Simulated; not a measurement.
# CH5BGeO: one molecule under many settings, part 2 of 2

Gaussian basis; the settings change from run to run. Earlier steps stand in the parts before.

## 7. wPBEh/def2-TZVPP

This run has the search for lower states set to light.

in.yaml

```yaml
crystal:
  periodic: [false, false, false]
  atoms:
    - {symbol: O, position_ang: [0.029204, 2.199297, 0.167680]}
    - {symbol: C, position_ang: [-0.939754, 1.459839, 0.079667]}
    - {symbol: B, position_ang: [-0.352417, 0.191185, 0.714844]}
    - {symbol: Ge, position_ang: [0.719194, -1.157724, -0.413556]}
    - {symbol: H, position_ang: [-1.891284, 1.796754, -0.367528]}
    - {symbol: H, position_ang: [-0.418678, 0.093658, 1.903055]}
    - {symbol: H, position_ang: [2.094873, -1.452033, 0.205880]}
    - {symbol: H, position_ang: [-0.070322, -2.482634, -0.440937]}
    - {symbol: H, position_ang: [0.917684, -0.694644, -1.866206]}
basis:
  gaussian: {orbitals: def2-TZVPP}
hamiltonian: {xc: {name: wPBEh}}
scf: {lower_state_search: light}
```

On the command line:

```
$ dft run in.yaml --threads 2 --pin off --events-out ev --progress --plain --max-ram 4352MiB
```

The log of the run, shortened:

```text
Functional definition: wPBEh
  name "wPBEh"
  cite "Heyd, Scuseria & Ernzerhof, J. Chem. Phys. 118, 8207 (2003) doi:10.1063/1.1564060"
  cite "Krukau, Vydrov, Izmaylov & Scuseria, J. Chem. Phys. 125, 224106 (2006) doi:10.1063/1.2404663"
  cite "Heyd & Scuseria, J. Chem. Phys. 120, 7274 (2004) doi:10.1063/1.1668634"
  cite "Ernzerhof & Perdew, J. Chem. Phys. 109, 3313 (1998) doi:10.1063/1.476928"
  cite "Perdew, Burke & Ernzerhof, Phys. Rev. Lett. 77, 3865 (1996) doi:10.1103/PhysRevLett.77.3865"
  parent pbe
[...]
1196 factors; their error is unknown
110 factors; integrals over basis functions are off by at most 4.0e-7 eV
[...]
mean field -60348.37228876 eV, -2217.7617760158 hartree, gradient 5.3e-5 eV, S^2 0.000000; 0 other end points of the search recorded, 0 dependent functions left out
reference -60348.37233305 eV, -2217.7617776437 hartree; 28, 28 occupied and 183, 183 virtual orbitals, 1196 factors
Total energy: -60348.37233305 eV, -2217.7617776437 hartree
```

Wall time 4.4 s (2 threads of Arm Neoverse V1, shared host).

## 8. PBE-QIDH/def2-mTZVP

This run has multiplicity 3, a grid of angular degree 11, a point charge of -1.00 e beside it.

Changes to in.yaml since step 7:

```diff
@@ -13,4 +13,5 @@
 basis:
-  gaussian: {orbitals: def2-TZVPP}
-hamiltonian: {xc: {name: wPBEh}}
-scf: {lower_state_search: light}
+  gaussian: {orbitals: def2-mTZVP, final_grid: {core_spheres: 5, valence_spheres: 4, degree: 11}, point_charges: [{charge: -1.00, position_ang: [6.960, 0.284, -0.614]}]}
+magnetization: {spin_polarized: true, initial_magnetization: 2}
+hamiltonian: {xc: {name: PBE-QIDH}}
+output: {forces: true}
```

The command is unchanged.

The log of the run, shortened:

```text
Functional definition: PBE-QIDH
  name "PBE-QIDH"
  cite "Brémond, Sancho-García, Pérez-Jiménez & Adamo, J. Chem. Phys. 141, 031101 (2014) doi:10.1063/1.4890314"
  cite "Perdew, Burke & Ernzerhof, Phys. Rev. Lett. 77, 3865 (1996) doi:10.1103/PhysRevLett.77.3865"
[...]
1082 factors; integrals over basis functions are off by at most 1.0e-3 eV
[...]
mean field -60327.43825094 eV, -2216.9924643156 hartree, gradient 8.8e-6 eV, S^2 2.025601; 2 other end points of the search recorded, 0 dependent functions left out
12 core orbitals not correlated: weight in the atoms' cores, before any rotation towards them, 1.000 or more for the frozen orbitals, at most 0.000 for the correlated occupied ones
reference -60327.43826143 eV, -2216.9924647013 hartree; 17, 15 occupied and 84, 86 virtual orbitals, 1082 factors
second order -17.39950149 eV of doubles, -0.00000000 eV of singles
[...]
Total energy: -60333.23809526 eV, -2217.2056046632 hartree
Atom 0 at     0.029204     2.199297     0.167680 Å, force     3.873009     3.267811     0.205038 eV/Å
Atom 1 at    -0.939754     1.459839     0.079667 Å, force    -4.580999    -1.244388    -1.099905 eV/Å
Atom 2 at    -0.352417     0.191185     0.714844 Å, force     0.309620    -1.183961     0.645181 eV/Å
Atom 3 at     0.719194    -1.157724    -0.413556 Å, force     0.246547    -0.148778    -0.120525 eV/Å
Atom 4 at    -1.891284     1.796754    -0.367528 Å, force     0.445529    -0.552044     0.303585 eV/Å
Atom 5 at    -0.418678     0.093658     1.903055 Å, force    -0.055125    -0.169678    -0.051167 eV/Å
Atom 6 at     2.094873    -1.452033     0.205880 Å, force    -0.144392     0.024176    -0.019331 eV/Å
Atom 7 at    -0.070322    -2.482634    -0.440937 Å, force     0.003257     0.040062     0.000563 eV/Å
Atom 8 at     0.917684    -0.694644    -1.866206 Å, force    -0.091687    -0.025841     0.133076 eV/Å
Dipole moment:    -0.134811    -0.064897    -0.012717 e Å
```

Run time: 10 s. Hardware: 2 threads of Arm Neoverse V1, shared host.

Largest force 5.072 eV/Å, dipole 0.72 D, ⟨S²⟩ 2.026.

## 9. r2SCAN50/aug-pcseg-2

Options: atoms shaken by 0.08 Å, a point charge of 2.00 e beside it.

in.yaml

```yaml
crystal:
  periodic: [false, false, false]
  atoms:
    - {symbol: O, position_ang: [0.069322, 2.328734, 0.283851]}
    - {symbol: C, position_ang: [-1.045091, 1.324226, -0.019190]}
    - {symbol: B, position_ang: [-0.363263, 0.218880, 0.818595]}
    - {symbol: Ge, position_ang: [0.668415, -1.208805, -0.309265]}
    - {symbol: H, position_ang: [-1.823804, 1.884722, -0.431990]}
    - {symbol: H, position_ang: [-0.311791, 0.130295, 1.829351]}
    - {symbol: H, position_ang: [2.087630, -1.402328, 0.191733]}
    - {symbol: H, position_ang: [0.050636, -2.653060, -0.389609]}
    - {symbol: H, position_ang: [1.047012, -0.591963, -1.957494]}
basis:
  gaussian: {orbitals: aug-pcseg-2, point_charges: [{charge: 2.00, position_ang: [6.569, -0.676, 0.624]}]}
hamiltonian: {xc: {name: r2SCAN50}}
output: {forces: true}
```

The command is unchanged.

The log of the run, shortened:

```text
Functional definition: r2SCAN50
  name "r2SCAN50"
  cite "Bursch, Neugebauer, Ehlert & Grimme, J. Chem. Phys. 156, 134105 (2022) doi:10.1063/5.0086040"
  cite "Furness, Kaplan, Ning, Perdew & Sun, J. Phys. Chem. Lett. 11, 8208 (2020) doi:10.1021/acs.jpclett.0c02405"
  cite "Furness, Kaplan, Ning, Perdew & Sun, J. Phys. Chem. Lett. 11, 9248 (2020) doi:10.1021/acs.jpclett.0c03077"
  parent r2scan
[...]
1488 factors; their error is unknown
[...]
mean field -60352.77989294 eV, -2217.9237524821 hartree, gradient 3.8e-5 eV, S^2 0.000000; 0 other end points of the search recorded, 0 dependent functions left out
[...]
reference -60352.77990992 eV, -2217.9237531060 hartree; 28, 28 occupied and 284, 284 virtual orbitals, 1488 factors
Total energy: -60352.77990992 eV, -2217.9237531060 hartree
Atom 0 at     0.069322     2.328734     0.283851 Å, force    -6.217311    -7.261711    -1.843233 eV/Å
Atom 1 at    -1.045091     1.324226    -0.019190 Å, force     7.818607     6.151340     4.362334 eV/Å
Atom 2 at    -0.363263     0.218880     0.818595 Å, force    -0.154292     1.206589    -7.891514 eV/Å
Atom 3 at     0.668415    -1.208805    -0.309265 Å, force     0.106632     0.549656    -2.839012 eV/Å
Atom 4 at    -1.823804     1.884722    -0.431990 Å, force    -1.240696    -0.215639    -1.051267 eV/Å
Atom 5 at    -0.311791     0.130295     1.829351 Å, force    -0.205654    -0.243790     6.381451 eV/Å
Atom 6 at     2.087630    -1.402328     0.191733 Å, force     0.596398    -0.063145     0.430272 eV/Å
Atom 7 at     0.050636    -2.653060    -0.389609 Å, force     0.254259     0.884005     0.020398 eV/Å
Atom 8 at     1.047012    -0.591963    -1.957494 Å, force    -0.743429    -1.024858     2.472521 eV/Å
Dipole moment:    -1.096724    -0.272213     0.010667 e Å
```

It took 25 s on 2 threads of Arm Neoverse V1, shared host; peak memory 1.1 GiB.

Largest force 10.863 eV/Å, dipole 5.43 D.

## 10. revPBE/aug-cc-pVTZ

Options: atoms shaken by 0.15 Å.

in.yaml

```yaml
crystal:
  periodic: [false, false, false]
  atoms:
    - {symbol: O, position_ang: [-0.095904, 2.191907, -0.031075]}
    - {symbol: C, position_ang: [-1.094801, 1.502091, 0.072229]}
    - {symbol: B, position_ang: [-0.573440, 0.212029, 0.787855]}
    - {symbol: Ge, position_ang: [0.528383, -1.150670, -0.201738]}
    - {symbol: H, position_ang: [-2.130868, 1.842663, -0.216023]}
    - {symbol: H, position_ang: [-0.368376, 0.083760, 2.254588]}
    - {symbol: H, position_ang: [2.400604, -1.412252, 0.040767]}
    - {symbol: H, position_ang: [-0.157322, -2.523280, -0.560624]}
    - {symbol: H, position_ang: [0.879516, -0.648035, -1.827111]}
basis:
  gaussian: {orbitals: aug-cc-pVTZ}
hamiltonian: {xc: {name: revPBE}}
output: {forces: true}
```

Same command.

The log of the run, shortened:

```text
Functional definition: revPBE
  name "revPBE"
  cite "Zhang & Yang, Phys. Rev. Lett. 80, 890 (1998) doi:10.1103/PhysRevLett.80.890"
  cite "Perdew, Burke & Ernzerhof, Phys. Rev. Lett. 77, 3865 (1996) doi:10.1103/PhysRevLett.77.3865"
[...]
1406 factors; their error is unknown
[...]
mean field -60353.64276714 eV, -2217.9554625242 hartree, gradient 3.2e-5 eV, S^2 0.000000; 0 other end points of the search recorded, 0 dependent functions left out
[...]
reference -60353.64286605 eV, -2217.9554661590 hartree; 28, 28 occupied and 284, 284 virtual orbitals, 1406 factors
Total energy: -60353.64286605 eV, -2217.9554661590 hartree
Atom 0 at    -0.095904     2.191907    -0.031075 Å, force     0.947328     0.717867    -0.213652 eV/Å
Atom 1 at    -1.094801     1.502091     0.072229 Å, force    -1.565592    -0.824008     0.745938 eV/Å
Atom 2 at    -0.573440     0.212029     0.787855 Å, force     0.795022     0.067440     3.395043 eV/Å
Atom 3 at     0.528383    -1.150670    -0.201738 Å, force     3.291262    -0.658837    -3.075743 eV/Å
Atom 4 at    -2.130868     1.842663    -0.216023 Å, force     0.435386    -0.022034    -0.107291 eV/Å
Atom 5 at    -0.368376     0.083760     2.254588 Å, force    -0.786922     0.572990    -3.088848 eV/Å
Atom 6 at     2.400604    -1.412252     0.040767 Å, force    -2.600064     0.231657     0.279828 eV/Å
Atom 7 at    -0.157322    -2.523280    -0.560624 Å, force     0.150285     0.189336     0.488488 eV/Å
Atom 8 at     0.879516    -0.648035    -1.827111 Å, force    -0.666705    -0.274410     1.576237 eV/Å
Dipole moment:    -0.555962    -0.029281     0.151546 e Å
```

Run time: 8.5 s. Hardware: 2 threads of Arm Neoverse V1, shared host; peak memory 0.47 GiB.

Largest force 4.553 eV/Å, dipole 2.77 D.

## 11. The runs in one table

```tsv
level	charge	multiplicity	geometry	functions	energy (eV)	time
revPBE0/aug-pcseg-2	1	2	relaxed	312	-60345.600	12 s
PBE-QIDH/cc-pVTZ	0	1	relaxed	203	-60338.929	14 s
PBE/6-31G	0	1	relaxed	66	-60333.869	4.2 s
CAM-B3LYP/def2-mTZVP	1	2	relaxed	113	-60350.966	12 s
LC-wPBE/x2c-TZVPPall	1	2	relaxed	211	-60935.935	21 s
wPBEh/def2-TZVPP	0	1	relaxed	211	-60348.372	4.4 s
PBE-QIDH/def2-mTZVP	0	3	relaxed, point charge	113	-60333.238	10 s
r2SCAN50/aug-pcseg-2	0	1	shaken, point charge	312	-60352.780	25 s
revPBE/aug-cc-pVTZ	0	1	shaken	312	-60353.643	8.5 s
```

## 12. Outcome

The summary covers parts 1 to 2.

| quantity | value |
| --- | --- |
| runs | 9 |
| quickest | PBE/6-31G, 4.2 s |
| slowest | r2SCAN50/aug-pcseg-2, 25 s |
| spread of total energies, same state and geometry | 14.5 eV |
| dipole, same state and geometry | 1.92 to 2.05 D |

What this shows: Run time spans a factor of 6, from PBE/6-31G to r2SCAN50/aug-pcseg-2. The jobs differ in tasks and options as well as level. At the PBE0-D4/def2-TZVP geometry and in the same state, runs without warnings or point charges leave forces up to 4.02 eV/Å (PBE/6-31G), against 4.6 eV/Å where the atoms were moved.
